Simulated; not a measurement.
Here is a calculation.

input.yaml

```yaml
crystal:
  lattice:
    - [1.654122, -2.341613, 0.0]
    - [1.654122, 2.341613, 0.0]
    - [0.0, 0.0, 4.162423]
  atoms:
    - { symbol: Ta, position: [0.5, 0.5, 0.5] }
    - { symbol: Ru, position: [0.0, 0.0, 0.0] }
hamiltonian:
  xc: pbe
  pseudopotentials: { kind: paw }
kpoints:
  mp_grid: { grid: [10, 10, 7] }
scf:
  occupations: { method: fermi_dirac, width: 0.05 }
output:
  forces: true
  stress: true
  eigenvalues: true
  write_density: true
  write_potential: true
  elf: true
  volumetric_format: npy
relax:
  f_tol: 0.01
  max_steps: 40
  cell: { stress_tol: 0.05 }
```

Potentials or basis: built-in PAW.

Launch:

```bash
$ dft run input.yaml --threads 2 --pin off --max-ram 5632MiB --backend cpu --events-out ev --progress --plain --runs-dir out
```

(1) What does it give for the relaxed cell?

(2) What does it give for the relaxed volume?

Results:

(1) a = 3.050 Å, b = 3.050 Å, c = 3.440 Å, α = 90.00°, β = 90.00°, γ = 90.01°.

(2) 16.00 Å³/atom.

Cost: the PBE cell relaxation behind this (2 atoms in its input) took 44 s of wall time on 2 threads of Arm Neoverse V1, with a peak memory of 0.37 GiB. The host was shared with other jobs. The program was a development build.
